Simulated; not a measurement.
# SiC: densities and their differences, part 3 of 3

Aim: see in SiC how the density differs from that of free atoms, which states sit where, where a hole goes, where an added electron goes, how the density follows a moved atom, how compression changes the bonding charge and how the functional moves the density. The geometry is as listed and is not relaxed.

unnamed code; DFT PBE, scalar-relativistic, plane waves, PAW.

**9. The same cell with HSE06**

input.yaml

```yaml
crystal:
  lattice:
    - [3.076, 0.0, 0.0]
    - [-1.538, 2.663894142, 0.0]
    - [0.0, 0.0, 5.048]
  atoms:
    - { symbol: Si, position: [0.3333333333, 0.6666666667, 0.0] }
    - { symbol: Si, position: [0.6666666667, 0.3333333333, 0.5] }
    - { symbol: C, position: [0.3333333333, 0.6666666667, 0.385] }
    - { symbol: C, position: [0.6666666667, 0.3333333333, 0.885] }
basis:
  ecutwfc: 420
  fft_grid_basis: typed
kpoints:
  mp_grid: { grid: [12, 12, 8] }
hamiltonian:
  xc: hse06
scf:
  occupations: { method: gaussian, width: 0.05 }
output:
  forces: true
  stress: true
  eigenvalues: true
  bader: true
  write_density: true
  volumetric_format: npy
```

Started as:

```
$ dft run input.yaml --threads 2 --pin off --max-ram 4096MiB --backend cpu --events-out ev --progress --plain --runs-dir out
```

What it wrote:

```text
Warning: output.stress: scf.convergence.dr2_threshold = 1e-7 eV (the SCF's general default) is looser than the 4e-10 eV advised for a printed stress (1e-10 eV for each atom of the cell: 4). What an SCF threshold leaves in a stress goes as its square root, and in the free energy as the threshold itself, and one threshold admits the most on a small cell: of the crystals measured, under no hybrid functional and no lock of the moments, on runs that ended without the residual-converged pass, on stresses that held no estimate of that error, the worst erred by over 100 MPa in a component at 1e-7 eV an atom and by under 5 at 1e-10. Set scf.convergence.dr2_threshold to 4e-10 eV or tighter. The threshold is an SCF's pass mark: one that does not reach it within its budget of iterations ends unconverged, or closes short of it on a stop that the run arms, and scf.convergence.dr2_threshold's page says what that costs each kind of run
Warning: output.stress: scf.exx.energy_threshold = 1e-6 eV is looser than the 4e-8 eV advised for a stress under a hybrid functional (1e-8 eV for each atom of the cell: 4). Every SCF of the exchange loop can meet its threshold on dr2 while the loop round them stops early: no threshold on dr2 bounds what that leaves in the stress. Set scf.exx.energy_threshold to 4e-8 eV or tighter. The threshold is the loop's pass mark: a loop that does not reach it within its budget of cycles ends unconverged, and scf.exx.energy_threshold's page has the law
Warning: RAYON_NUM_THREADS=2 ignored (pool sized by the plan → 2); use --threads N
Engine: dft, x86_64-unknown-linux-gnu
Pseudopotentials: kind: paw
Pseudopotential: Si, paw, valence charge 4, recommended cutoff 420 eV (normal), Si.paw
Pseudopotential: C, paw, valence charge 4, recommended cutoff 420 eV (normal), C.paw
Functional definition: HSE06
  parameter a = 0.25
  parameter omega = 0.11/bohr
  exchange = pbe_x - a*pbe_x_sr(omega) + a*exact_x_sr(omega)
  correlation = pbe_c
Crystal: 4 atoms, lattice volume = 41.364 Å³
Basis set: ecut = 420 eV, 785 PW (Γ), exchange–correlation on 48×48×72 points (8 copies of the dense FFT grid, shifted against one another)
Bands: 12, of which v1, the nominal top of the filled ones, is band 8 counted from 1 (7 counted from 0)
Symmetry: 12 space group operations
Space group: P63mc (ITA 186), of the structure as read, at distance tolerance 3.5e-5 Å
k-points: 95 of 1152 (time reversal used)
Non-local potential: Si, projectors of the file, l = 0: 2, l = 1: 2, l = 2: 2
Non-local potential: C, projectors of the file, l = 0: 2, l = 1: 2, l = 2: 1
PAW form: soft (Blöchl's): semilocal exchange-correlation on the pseudo side does not see the compensation charge
PAW frozen core: Si, regenerated for the run's functional, and the local potential with it (the file was generated under x = pbe(κ = 0.804, μ = 0.2195149727645171), c = pbe(β = 0.06672455060314922))
PAW frozen core: C, regenerated for the run's functional, and the local potential with it (the file was generated under x = pbe(κ = 0.804, μ = 0.2195149727645171), c = pbe(β = 0.06672455060314922))
PAW one-centre angular grid: Si, 110 points (default); XC on 64 Gauss nodes
PAW one-centre angular grid: C, 110 points (default); XC on 64 Gauss nodes
Initial density: superposition of atomic densities (neutral atoms: chi_scale 0, normalization atom), corrected by the library's trained network
Initial wavefunctions: pseudopotential atomic-orbital guess
Functional: x = pbe(κ = 0.804, μ = 0.2195149727645171), c = pbe(β = 0.06672455060314922), warm-up for x = pbe(κ = 0.804, μ = 0.2195149727645171) + 0.25 (exact − pbe) at short range (hse, ω = 0.20786987370883472 Å⁻¹), c = pbe(β = 0.06672455060314922); HSE06 as pw.x's `hse` composes it (authors' and Libxc's form: `xc: wpbeh`)
SCF iter   1: F=—  HF=-1774.258200 eV  |F-HF|=—  |Δ(HF+E_count)|=         —  Δρ=2.18e-3  dr2=2.00e-3  ethr=1.77e-3  ⟨swp⟩=8.9  Hψ=6173  notcnv=0
preconditioner: auto → none  [insulator: Δε(μ)=2.298 eV  Ē_g=11.910 eV  σ=0.050 eV  W_gap=1.00  n_scr=2 (ndim 8)  ℏωp=23.1 eV  f_vac=0.000  D(μ)=0.00/eV (n_scr^D=0)]
iter 2 solved again at ethr=7.73e-7 eV; its pass at ethr=1.25e-5 eV (dr2=1.24e-4 eV) is discarded
SCF iter   2: F=-1774.258186 eV  HF=-1774.258126 eV  |F-HF|=5.95e-5  |Δ(HF+E_count)|=   7.42e-5  Δρ=7.64e-4  dr2=1.26e-4  ethr=7.73e-7  ⟨swp⟩=2.1  Hψ=5088  notcnv=0  defer=4
SCF 1 stopped early in 2 iterations: F = -1774.258186 eV  dr2 = 1.26e-4
Initial density: handed on by an earlier stage of this run
Initial wavefunctions: those handed on with the density
Functional: x = pbe(κ = 0.804, μ = 0.2195149727645171) + 0.25 (exact − pbe) at short range (hse, ω = 0.20786987370883472 Å⁻¹), c = pbe(β = 0.06672455060314922); HSE06 as pw.x's `hse` composes it (authors' and Libxc's form: `xc: wpbeh`)
Exchange kernel: α = 0.2500, screened, ω = 0.2079 Å⁻¹, Wigner–Seitz truncation, v(0) = 1046.9322 eV·Å³, q-mesh 12×12×8, nearest image of the exchange supercell L = 36.91 Å, pair-density grid 15×15×24, without the augmentation charges, whose exchange is taken in its separable form by FFT convolution over the k-point mesh (sized by the pseudopotential files, 18×18×36 at the most), smooth part of the exact exchange by density-matrix convolution
Frozen-core exchange: fock
SCF iter   1: F=—  HF=-1775.537391 eV  |F-HF|=—  |Δ(HF+E_count)|=         —  Δρ=5.38e-3  dr2=7.52e-3  ethr=7.89e-6  ⟨swp⟩=6.9  Hψ=5639  notcnv=0
preconditioner: auto → none  [insulator: Δε(μ)=3.152 eV  Ē_g=13.686 eV  σ=0.050 eV  W_gap=1.00  n_scr=2 (ndim 8)  ℏωp=23.1 eV  f_vac=0.000  D(μ)=0.00/eV (n_scr^D=0)]
SCF iter   2: F=—  HF=-1775.534357 eV  |F-HF|=—  |Δ(HF+E_count)|=   3.03e-3  Δρ=2.50e-3  dr2=1.64e-3  ethr=7.89e-6  ⟨swp⟩=3.0  Hψ=2600  notcnv=0
SCF iter   3: F=—  HF=-1775.538502 eV  |F-HF|=—  |Δ(HF+E_count)|=   4.14e-3  Δρ=7.20e-4  dr2=2.11e-4  ethr=7.66e-6  ⟨swp⟩=3.1  Hψ=2572  notcnv=0
SCF iter   4: F=—  HF=-1775.538436 eV  |F-HF|=—  |Δ(HF+E_count)|=   6.52e-5  Δρ=1.65e-4  dr2=1.59e-5  ethr=1.22e-6  ⟨swp⟩=3.0  Hψ=2623  notcnv=0
SCF iter   5: F=—  HF=-1775.538492 eV  |F-HF|=—  |Δ(HF+E_count)|=   5.54e-5  Δρ=1.07e-4  dr2=4.10e-6  ethr=6.32e-8  ⟨swp⟩=4.0  Hψ=3349  notcnv=0
SCF iter   6: F=-1775.538491 eV  HF=-1775.538491 eV  |F-HF|=7.04e-8  |Δ(HF+E_count)|=   1.25e-6  Δρ=2.31e-5  dr2=4.04e-7  ethr=2.42e-8  ⟨swp⟩=2.0  Hψ=1941  notcnv=0
SCF 2 stopped early in 6 iterations: F = -1775.538491 eV  dr2 = 4.04e-7
  Residual-converged pass: ⟨swp⟩=4.0  Hψ=3171  notcnv=0  max |occ|·‖R‖ = 6.5e-6 eV (tolerance 6.7e-6 eV)  dr2=3.69e-7  dr2_onsite=2.81e-9  max |Δocc| = 0.0e0
hybrid outer 1: dexx = +5.329e-3 eV, tail = 5.40e-6 eV
Exchange kernel: α = 0.2500, screened, ω = 0.2079 Å⁻¹, Wigner–Seitz truncation, v(0) = 1046.9322 eV·Å³, q-mesh 12×12×8, nearest image of the exchange supercell L = 36.91 Å, pair-density grid 15×15×24, without the augmentation charges, whose exchange is taken in its separable form by FFT convolution over the k-point mesh (sized by the pseudopotential files, 18×18×36 at the most), smooth part of the exact exchange by density-matrix convolution
Frozen-core exchange: fock
SCF iter   1: F=—  HF=-1775.538450 eV  |F-HF|=—  |Δ(HF+E_count)|=         —  Δρ=1.58e-5  dr2=2.87e-8  ethr=1.69e-7  ⟨swp⟩=5.3  Hψ=3334  notcnv=0
preconditioner: auto → none  [insulator: Δε(μ)=3.186 eV  Ē_g=13.694 eV  σ=0.050 eV  W_gap=1.00  n_scr=2 (ndim 8)  ℏωp=23.1 eV  f_vac=0.000  D(μ)=0.00/eV (n_scr^D=0)]
SCF iter   2: F=—  HF=-1775.538450 eV  |F-HF|=—  |Δ(HF+E_count)|=   5.17e-8  Δρ=8.03e-6  dr2=7.19e-9  ethr=1.61e-10  ⟨swp⟩=4.2  Hψ=3194  notcnv=0  defer=22
SCF iter   3: F=—  HF=-1775.538450 eV  |F-HF|=—  |Δ(HF+E_count)|=   3.48e-9  Δρ=3.90e-6  dr2=2.09e-9  ethr=4.07e-11  ⟨swp⟩=2.6  Hψ=2216  notcnv=0  defer=13
SCF iter   4: F=-1775.538450 eV  HF=-1775.538450 eV  |F-HF|=7.05e-12  |Δ(HF+E_count)|=   1.31e-9  Δρ=1.88e-7  dr2=6.63e-11  ethr=8.86e-12  ⟨swp⟩=2.1  Hψ=2021  notcnv=0  defer=1
SCF 3 converged in 4 iterations: F = -1775.538450 eV  dr2 = 6.63e-11
  Residual-converged pass: ⟨swp⟩=3.0  Hψ=2573  notcnv=0  max |occ|·‖R‖ = 6.3e-7 eV (tolerance 6.3e-7 eV)  dr2=7.50e-11  dr2_onsite=5.46e-13  max |Δocc| = 0.0e0
hybrid outer 2: dexx = +4.623e-8 eV, tail = 1.20e-9 eV, Δε = 7.50e-4 eV (about 1.26e-5 eV left of the loop's levels), ΔF = 2.95e-4 eV/Å (tail 6.83e-5)
hybrid SCF converged: 2 outer / 10 inner (+2 warm-up), last move |dexx| = 4.62e-8 eV, tail = 1.20e-9 eV
Stability not checked: this state was not tested for a lower state beside it, because the functional holds exact exchange (a hybrid, or Hartree-Fock), whose exchange loop this test does not read (fock_operator; see scf.lower_state_search)
Free energy (F): -1775.538450 eV
Frozen-core exchange: fock
Harris-Foulkes:  -1775.538450 eV  (|F-HF|=7.05e-12)
Internal energy: -1775.538450 eV  (E = F + TS)
E sigma→0 (E₀):  -1775.538450 eV
Fermi energy:    10.814772 eV
--- Per-component energies (eV) ---
  E_band       = 38.340975
  E_kinetic    = 271.711233
  E_local      = -208.820100  (includes V_loc(G=0)·N_el)
  E_nonlocal   = 101.124116
  E_hartree    = 65.364095
  E_xc         = -171.539262
  E_vxc        = -176.825728  (∫ρ·V_xc dr)
  E_exx        = -30.427431  (= α·E_x^exact, valence–valence)
  E_paw        = -1234.227576  (= ΣΔE_a)
  E_vpaw       = -18.721755  (= ΣTr[D̂ρ^β])
  E_aug_tail   = 0.000027  (compensation charges beyond the density's cutoff)
  E_ewald      = -568.570884
  E_core_change = -0.152669  (= ΣΔE_core)
  E_smearing   = -0.000000  (= −TS)
  E_closure    = 0.000001  (closes the sum)
  Σ components = -1775.538450   (vs F -1775.538450, Δ=0.00e0)
--- Forces (eV/Å), atoms counted from 1 ---
  atom   1  Si     0.00000000    -0.00000000     0.77325115
  atom   2  Si    -0.00000000     0.00000000     0.77325115
  atom   3  C      0.00000000    -0.00000000    -0.77326685
  atom   4  C      0.00000000     0.00000000    -0.77326685
  max |Σ_I F_I| component: 3.14e-5 eV/Å
--- Stress (GPa, compression-positive) ---
        0.624118       0.000000       0.000000
        0.000000       0.624118       0.000000
        0.000000       0.000000      -4.255506
  P = ⅓ Tr σ = -1.0024 GPa (-10.024 kbar)
--- Band table (eV; the first three rows and the last of 95) ---
  k-point 0: bands = ["-8.1228", "-4.3483", "-0.3135", "7.4892", "7.4892", "8.9036", "8.9036", "9.2220", "14.9810", "16.4700", "16.9304", "16.9304"]
  k-point 1: bands = ["-8.0402", "-4.6810", "0.1610", "7.5354", "7.5354", "8.7304", "8.8404", "8.8404", "15.0555", "16.8399", "16.9542", "16.9542"]
  k-point 2: bands = ["-7.7940", "-5.3910", "1.2919", "7.5159", "7.6698", "7.6698", "8.6656", "8.6656", "15.2772", "17.0529", "17.0529", "17.3320"]
  k-point 94: bands = ["-2.9441", "-2.9441", "0.5282", "0.5282", "2.8333", "2.8333", "7.2947", "7.2947", "15.1280", "15.1280", "16.3216", "16.3216"]
--- Bader charges: 4 sites ---
  site symbol  charge [e]  shift [e]
     0     Si      2.8645     0.0175
     1     Si      2.8645     0.0175
     2      C     -2.8645     0.0175
     3      C     -2.8645     0.0175
  estimated error of the sums over rays = 6.3e-4 e
```

Wall time 3.2 min (2 threads of AMD EPYC 7R43 (Zen 3), shared host); peak memory 3.4 GiB.

Density with HSE06 less that of the base run, valid outside the PAW spheres.

The difference in a lattice plane of the grid's cell (edges 3.08 and 5.05 Å, at 0.333 of the third edge), which holds Si and C.

Ten even steps from '0' (-36.88 × 10⁻³ e/Å³) to '9' (11.87 × 10⁻³ e/Å³):
```
87667898522699
87778896200379
87778886200378
87777888655788
87777889999998
77777788999988
77777777888777
77777666666666
77887765555556
88888775544567
88888876545567
88888876555678
88888876655678
88888877666677
88888777666777
77777777777777
77777777777777
76666778888877
76666788888888
87667899867898
```
Columns run along the first of these edges and rows up along the second, over one cell in 14 and 20 even steps from the bottom left corner. Atoms in the plane (fractional): Si at (0.67, 0.50), C at (0.67, 0.89).

What differs between the two levels of theory?

- HSE06 has more density 0.8 Å from a C nucleus (up to 0.01 e/Å³) and less at the edge of the Si core regions (by 0.009 e/Å³).
- Bader charges are Si +2.78 and C −2.78 e with PBE and Si +2.86 and C −2.86 e with HSE06.
- The gap on the mesh is 2.33 eV with PBE and 3.19 eV with HSE06.

**10. Summary of results**

This closing draws on all 3 parts.

| quantity | value |
| --- | --- |
| gap on the mesh | 2.33 eV |
| pressure | 3.7 GPa |
| Bader charges | Si +2.78, C -2.78 e |
| the top of the valence band | C 2p (90 %) and Si 3p (10 %) |
| the bottom of the conduction band | Si 3p (55 %), C 2s (15 %) and Si 3s (15 %) |
| stiffness against the shift of Si2 | 22.6 eV/Å² |
| at 90 % volume | 33.0 GPa, gap 2.12 eV, Bader Si +2.90, C -2.90 e |
| with HSE06 | gap 3.19 eV, -1.0 GPa, 3.2 min against 30 s |

What this shows: In space (atomic cells sized by Bader volumes, not orbital character) the change of density that the hole brings, screening included, divides as C about 85 % and Si about 15 %; this need not match the band edge's orbital character. In space (atomic cells sized by Bader volumes, not orbital character) the change of density that the added electron brings, screening included, divides as C about 80 % and Si about 20 %; this need not match the band edge's orbital character. C–Si goes from 1.87 to 1.80 Å with the volume, and the deformation density at its midpoint from +0.28 to +0.3 e/Å³. HSE06 has more density 0.8 Å from a C nucleus (up to 0.01 e/Å³) and less at the edge of the Si core regions (by 0.009 e/Å³).
